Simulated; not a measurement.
# The vanadium atom (quartet): density functionals in def2-TZVPP

What do functionals of several rungs give for the vanadium atom (quartet)?

Program: an electronic-structure code, Gaussian basis. Level of theory: def2-TZVPP, all electrons in the functionals, frozen cores in the correlation of double hybrids and RPA. These are calculated values, not measurements.

The runs, in order: SPW92, PBE, BLYP, revPBE, r2SCAN, B97M-V, PBE0, B3LYP, r2SCANh, r2SCAN0, BHLYP, CAM-B3LYP, wB97X-V, wB97M-V, HSE06, B2PLYP, PBE-QIDH, RPA-PBE.

21 further runs of the same task are left out: 20 for a known fault of the program, 1 that didn't finish.

### 1 The atom

A free atom, in its lowest state of this spin that the program finds.

1 atom, charge 0, spin multiplicity 4.

No dispersion term is added; B97M-V, wB97X-V, wB97M-V hold VV10 nonlocal correlation. B3LYP takes the VWN-RPA correlation. HSE06 is the plane-wave form.

### 2 SPW92 (unrestricted)

in.yaml reads:

```yaml
crystal:
  periodic: [false, false, false]
  atoms:
    - {symbol: V, position_ang: [0.000000, 0.000000, 0.000000]}
basis:
  gaussian: {orbitals: def2-TZVPP}
magnetization: {spin_polarized: true, initial_magnetization: 3}
hamiltonian: {xc: {name: SPW92}}
```

Run with:

```
dft run in.yaml --threads 1 --pin off --events-out ev --progress --plain --max-ram 3916MiB
```

The log of the run:

```text
Functional definition: SPW92
  name "SPW92"
  cite "Dirac, Proc. Camb. Phil. Soc. 26, 376 (1930) doi:10.1017/S0305004100016108"
  cite "Slater, Phys. Rev. 81, 385 (1951) doi:10.1103/PhysRev.81.385"
  cite "Perdew & Wang, Phys. Rev. B 45, 13244 (1992) doi:10.1103/PhysRevB.45.13244"
  exchange = slater_x
  correlation = pw_c
440 factors; their error is unknown
mean field evaluation 1: about -25605.5207 eV, gradient 7.1e1 eV
mean field evaluation 2: about -25514.9899 eV, gradient 1.5e2 eV
mean field evaluation 4: about -25623.5780 eV, gradient 1.9e1 eV
mean field evaluation 8: about -25624.4820 eV, gradient 1.2e1 eV
mean field evaluation 16: about -25625.4169 eV, gradient 2.0e-3 eV
mean field evaluation 32: about -25625.1826 eV, gradient 5.4e0 eV
mean field evaluation 64: about -25625.4169 eV, gradient 5.0e-6 eV
mean field evaluation 96: about -25625.4164 eV, gradient 8.5e-2 eV
mean field evaluation 128: about -25625.2311 eV, gradient 5.6e0 eV
mean field evaluation 160: about -25625.4173 eV, gradient 7.3e-2 eV
mean field evaluation 192: about -25623.2067 eV, gradient 3.4e0 eV
mean field evaluation 224: about -25625.4159 eV, gradient 6.2e-2 eV
mean field -25625.41690503 eV, -941.7167017284 hartree, gradient 2.5e-6 eV, S^2 4.339558; 8 other end points of the search recorded, 0 dependent functions left out
reference -25625.41692879 eV, -941.7167026016 hartree; 13, 10 occupied and 51, 54 virtual orbitals, 440 factors
Total energy: -25625.41692879 eV, -941.7167026016 hartree
```

It took 10 s on 1 thread of Intel Xeon, shared host.

From the report: ⟨S²⟩ of the determinant 4.340 (pure quartet: 3.75). The determinant is far from a pure spin state, so its energy mixes those of several spin states (harmless only where they are near-degenerate, as at dissociation).

### 3 PBE (unrestricted)

in.yaml: that of step 2 with these lines changed.

```diff
@@ -7,2 +7,3 @@
 magnetization: {spin_polarized: true, initial_magnetization: 3}
-hamiltonian: {xc: {name: SPW92}}
+hamiltonian: {xc: {name: PBE}}
+output: {orbitals: {seedname: orbitals}}
```

Launched as before.

The log of the run (excerpt; [...] marks lines left out):

```text
Functional definition: PBE
  name "PBE"
  cite "Perdew, Burke & Ernzerhof, Phys. Rev. Lett. 77, 3865 (1996) doi:10.1103/PhysRevLett.77.3865"
  parent pbe
[...]
440 factors; their error is unknown
[...]
mean field -25678.02596719 eV, -943.6500491030 hartree, gradient 4.2e-6 eV, S^2 4.336129; 7 other end points of the search recorded, 0 dependent functions left out
reference -25678.02599314 eV, -943.6500500569 hartree; 13, 10 occupied and 51, 54 virtual orbitals, 440 factors
Total energy: -25678.02599314 eV, -943.6500500569 hartree
```

Wall time 14 s (1 thread of Intel Xeon, shared host).

From the report: ⟨S²⟩ of the determinant 4.336 (pure quartet: 3.75). The determinant is far from a pure spin state, so its energy mixes those of several spin states (harmless only where they are near-degenerate, as at dissociation).

### 4 BLYP (unrestricted)

in.yaml: that of step 3 with these lines changed.

```diff
@@ -7,3 +7,2 @@
 magnetization: {spin_polarized: true, initial_magnetization: 3}
-hamiltonian: {xc: {name: PBE}}
-output: {orbitals: {seedname: orbitals}}
+hamiltonian: {xc: {name: BLYP}}
```

Launched as before.

The log of the run (excerpt; [...] marks lines left out):

```text
Functional definition: BLYP
  name "BLYP"
  cite "Becke, Phys. Rev. A 38, 3098 (1988) doi:10.1103/PhysRevA.38.3098"
  cite "Lee, Yang & Parr, Phys. Rev. B 37, 785 (1988) doi:10.1103/PhysRevB.37.785"
[...]
440 factors; their error is unknown
[...]
mean field -25685.45151557 eV, -943.9229329729 hartree, gradient 6.1e-6 eV, S^2 4.249489; 7 other end points of the search recorded, 0 dependent functions left out
reference -25685.45170724 eV, -943.9229400164 hartree; 13, 10 occupied and 51, 54 virtual orbitals, 440 factors
Total energy: -25685.45170724 eV, -943.9229400164 hartree
```

It took 19 s on 1 thread of Intel Xeon, shared host.

From the report: ⟨S²⟩ of the determinant 4.249 (pure quartet: 3.75).

### 5 revPBE (unrestricted)

in.yaml: that of step 4 with these lines changed.

```diff
@@ -7,2 +7,2 @@
 magnetization: {spin_polarized: true, initial_magnetization: 3}
-hamiltonian: {xc: {name: BLYP}}
+hamiltonian: {xc: {name: revPBE}}
```

The command is unchanged.

The log of the run (excerpt; [...] marks lines left out):

```text
Functional definition: revPBE
  name "revPBE"
  cite "Zhang & Yang, Phys. Rev. Lett. 80, 890 (1998) doi:10.1103/PhysRevLett.80.890"
  cite "Perdew, Burke & Ernzerhof, Phys. Rev. Lett. 77, 3865 (1996) doi:10.1103/PhysRevLett.77.3865"
[...]
440 factors; their error is unknown
[...]
mean field -25681.66400692 eV, -943.7837445974 hartree, gradient 3.1e-6 eV, S^2 4.362590; 8 other end points of the search recorded, 0 dependent functions left out
reference -25681.66403935 eV, -943.7837457889 hartree; 13, 10 occupied and 51, 54 virtual orbitals, 440 factors
Total energy: -25681.66403935 eV, -943.7837457889 hartree
```

Run time: 16 s. Hardware: 1 thread of Intel Xeon, shared host.

From the report: ⟨S²⟩ of the determinant 4.363 (pure quartet: 3.75). The determinant is far from a pure spin state, so its energy mixes those of several spin states (harmless only where they are near-degenerate, as at dissociation).

### 6 r2SCAN (unrestricted)

in.yaml: that of step 5 with these lines changed.

```diff
@@ -7,2 +7,2 @@
 magnetization: {spin_polarized: true, initial_magnetization: 3}
-hamiltonian: {xc: {name: revPBE}}
+hamiltonian: {xc: {name: r2SCAN}}
```

The command is unchanged.

The log of the run (excerpt; [...] marks lines left out):

```text
Functional definition: r2SCAN
  name "r2SCAN"
  cite "Furness, Kaplan, Ning, Perdew & Sun, J. Phys. Chem. Lett. 11, 8208 (2020) doi:10.1021/acs.jpclett.0c02405"
  cite "Furness, Kaplan, Ning, Perdew & Sun, J. Phys. Chem. Lett. 11, 9248 (2020) doi:10.1021/acs.jpclett.0c03077"
  parent r2scan
[...]
440 factors; their error is unknown
[...]
mean field -25683.60098227 eV, -943.8549271285 hartree, gradient 1.2e-5 eV, S^2 4.291124; 1 other end points of the search recorded, 0 dependent functions left out
reference -25683.60100481 eV, -943.8549279567 hartree; 13, 10 occupied and 51, 54 virtual orbitals, 440 factors
Total energy: -25683.60100481 eV, -943.8549279567 hartree
```

It took 26 s on 1 thread of Intel Xeon, shared host.

From the report: ⟨S²⟩ of the determinant 4.291 (pure quartet: 3.75). The determinant is far from a pure spin state, so its energy mixes those of several spin states (harmless only where they are near-degenerate, as at dissociation).

### 7 B97M-V (unrestricted)

in.yaml: that of step 6 with these lines changed.

```diff
@@ -7,2 +7,2 @@
 magnetization: {spin_polarized: true, initial_magnetization: 3}
-hamiltonian: {xc: {name: r2SCAN}}
+hamiltonian: {xc: {name: B97M-V}}
```

The command is unchanged.

The log of the run (excerpt; [...] marks lines left out):

```text
Functional definition: B97M-V
  name "B97M-V"
  cite "Mardirossian & Head-Gordon, J. Chem. Phys. 142, 074111 (2015) doi:10.1063/1.4907719"
  cite "Becke, J. Chem. Phys. 107, 8554 (1997) doi:10.1063/1.475007"
  cite "Vydrov & Van Voorhis, J. Chem. Phys. 133, 244103 (2010) doi:10.1063/1.3521275"
  # Of w^i u^j: cxij and so on, Table III.
[...]
  gx(w, u) = cx00 + cx01*u + cx02*u^2 + (cx10 + cx11*u)*w
  gss(w, u) = css00 + css02*u^2 + css10*w + (css32*w^3 + css42*w^4)*u^2
  gos(w, u) = cos00 + cos01*u + cos03*u^3 + cos10*w + cos32*w^3*u^2
[...]
      + integral(e_c_pw_mod_opposite_spin*gos(b97_w_opposite, b97_u_opposite)) + vv10(b, c)
440 factors; their error is unknown
[...]
mean field -25678.16651790 eV, -943.6552142463 hartree, gradient 6.7e-6 eV, S^2 3.991760; 6 other end points of the search recorded, 0 dependent functions left out
reference -25678.16655515 eV, -943.6552156153 hartree; 13, 10 occupied and 51, 54 virtual orbitals, 440 factors
Total energy: -25678.16655515 eV, -943.6552156153 hartree
```

Run time: 34 s. Hardware: 1 thread of Intel Xeon, shared host.

From the report: ⟨S²⟩ of the determinant 3.992 (pure quartet: 3.75).

### 8 PBE0 (unrestricted)

in.yaml: that of step 7 with these lines changed.

```diff
@@ -7,2 +7,3 @@
 magnetization: {spin_polarized: true, initial_magnetization: 3}
-hamiltonian: {xc: {name: B97M-V}}
+hamiltonian: {xc: {name: PBE0}}
+output: {orbitals: {seedname: orbitals}}
```

Launched as before.

The log of the run (excerpt; [...] marks lines left out):

```text
Functional definition: PBE0
  name "PBE0"
  cite "Adamo & Barone, J. Chem. Phys. 110, 6158 (1999) doi:10.1063/1.478522"
  cite "Perdew, Burke & Ernzerhof, Phys. Rev. Lett. 77, 3865 (1996) doi:10.1103/PhysRevLett.77.3865"
  parent pbe
[...]
528 factors; their error is unknown
[...]
mean field -25678.86347429 eV, -943.6808269213 hartree, gradient 2.8e-6 eV, S^2 4.062444; 16 other end points of the search recorded, 0 dependent functions left out
reference -25678.86349353 eV, -943.6808276283 hartree; 13, 10 occupied and 51, 54 virtual orbitals, 528 factors
Total energy: -25678.86349353 eV, -943.6808276283 hartree
```

It took 25 s on 1 thread of Intel Xeon, shared host.

From the report: ⟨S²⟩ of the determinant 4.062 (pure quartet: 3.75).

### 9 B3LYP (unrestricted)

in.yaml: that of step 8 with these lines changed.

```diff
@@ -7,3 +7,2 @@
 magnetization: {spin_polarized: true, initial_magnetization: 3}
-hamiltonian: {xc: {name: PBE0}}
-output: {orbitals: {seedname: orbitals}}
+hamiltonian: {xc: {name: B3LYP}}
```

Same command.

The log of the run (excerpt; [...] marks lines left out):

```text
Functional definition: B3LYP
  name "B3LYP"
  cite "Stephens, Devlin, Chabalowski & Frisch, J. Phys. Chem. 98, 11623 (1994) doi:10.1021/j100096a001"
  cite "Becke, Phys. Rev. A 38, 3098 (1988) doi:10.1103/PhysRevA.38.3098"
  cite "Lee, Yang & Parr, Phys. Rev. B 37, 785 (1988) doi:10.1103/PhysRevB.37.785"
  cite "Vosko, Wilk & Nusair, Can. J. Phys. 58, 1200 (1980) doi:10.1139/p80-159"
[...]
520 factors; their error is unknown
[...]
mean field -25685.19999938 eV, -943.9136899234 hartree, gradient 8.2e-6 eV, S^2 4.009044; 16 other end points of the search recorded, 0 dependent functions left out
reference -25685.20014334 eV, -943.9136952138 hartree; 13, 10 occupied and 51, 54 virtual orbitals, 520 factors
Total energy: -25685.20014334 eV, -943.9136952138 hartree
```

Wall time 31 s (1 thread of Intel Xeon, shared host).

From the report: ⟨S²⟩ of the determinant 4.009 (pure quartet: 3.75).

### 10 r2SCANh (unrestricted)

in.yaml: that of step 9 with these lines changed.

```diff
@@ -7,2 +7,2 @@
 magnetization: {spin_polarized: true, initial_magnetization: 3}
-hamiltonian: {xc: {name: B3LYP}}
+hamiltonian: {xc: {name: r2SCANh}}
```

Same command.

The log of the run (excerpt; [...] marks lines left out):

```text
Functional definition: r2SCANh
  name "r2SCANh"
  cite "Bursch, Neugebauer, Ehlert & Grimme, J. Chem. Phys. 156, 134105 (2022) doi:10.1063/5.0086040"
  cite "Furness, Kaplan, Ning, Perdew & Sun, J. Phys. Chem. Lett. 11, 8208 (2020) doi:10.1021/acs.jpclett.0c02405"
  cite "Furness, Kaplan, Ning, Perdew & Sun, J. Phys. Chem. Lett. 11, 9248 (2020) doi:10.1021/acs.jpclett.0c03077"
  parent r2scan
[...]
440 factors; their error is unknown
[...]
mean field -25683.42488156 eV, -943.8484555467 hartree, gradient 6.8e-6 eV, S^2 4.175617; 13 other end points of the search recorded, 0 dependent functions left out
reference -25683.42490170 eV, -943.8484562870 hartree; 13, 10 occupied and 51, 54 virtual orbitals, 440 factors
Total energy: -25683.42490170 eV, -943.8484562870 hartree
```

Run time: 55 s. Hardware: 1 thread of Intel Xeon, shared host.

From the report: ⟨S²⟩ of the determinant 4.176 (pure quartet: 3.75).

### 11 r2SCAN0 (unrestricted)

in.yaml: that of step 10 with these lines changed.

```diff
@@ -7,2 +7,2 @@
 magnetization: {spin_polarized: true, initial_magnetization: 3}
-hamiltonian: {xc: {name: r2SCANh}}
+hamiltonian: {xc: {name: r2SCAN0}}
```

Same command.

The log of the run (excerpt; [...] marks lines left out):

```text
Functional definition: r2SCAN0
  name "r2SCAN0"
  cite "Bursch, Neugebauer, Ehlert & Grimme, J. Chem. Phys. 156, 134105 (2022) doi:10.1063/5.0086040"
  cite "Furness, Kaplan, Ning, Perdew & Sun, J. Phys. Chem. Lett. 11, 8208 (2020) doi:10.1021/acs.jpclett.0c02405"
  cite "Furness, Kaplan, Ning, Perdew & Sun, J. Phys. Chem. Lett. 11, 9248 (2020) doi:10.1021/acs.jpclett.0c03077"
  parent r2scan
[...]
528 factors; their error is unknown
[...]
mean field -25683.21703587 eV, -943.8408173585 hartree, gradient 4.2e-6 eV, S^2 3.975075; 8 other end points of the search recorded, 0 dependent functions left out
reference -25683.21705233 eV, -943.8408179634 hartree; 13, 10 occupied and 51, 54 virtual orbitals, 528 factors
Total energy: -25683.21705233 eV, -943.8408179634 hartree
```

Wall time 36 s (1 thread of Intel Xeon, shared host).

From the report: ⟨S²⟩ of the determinant 3.975 (pure quartet: 3.75).

(Continued in part 2 of 2.)
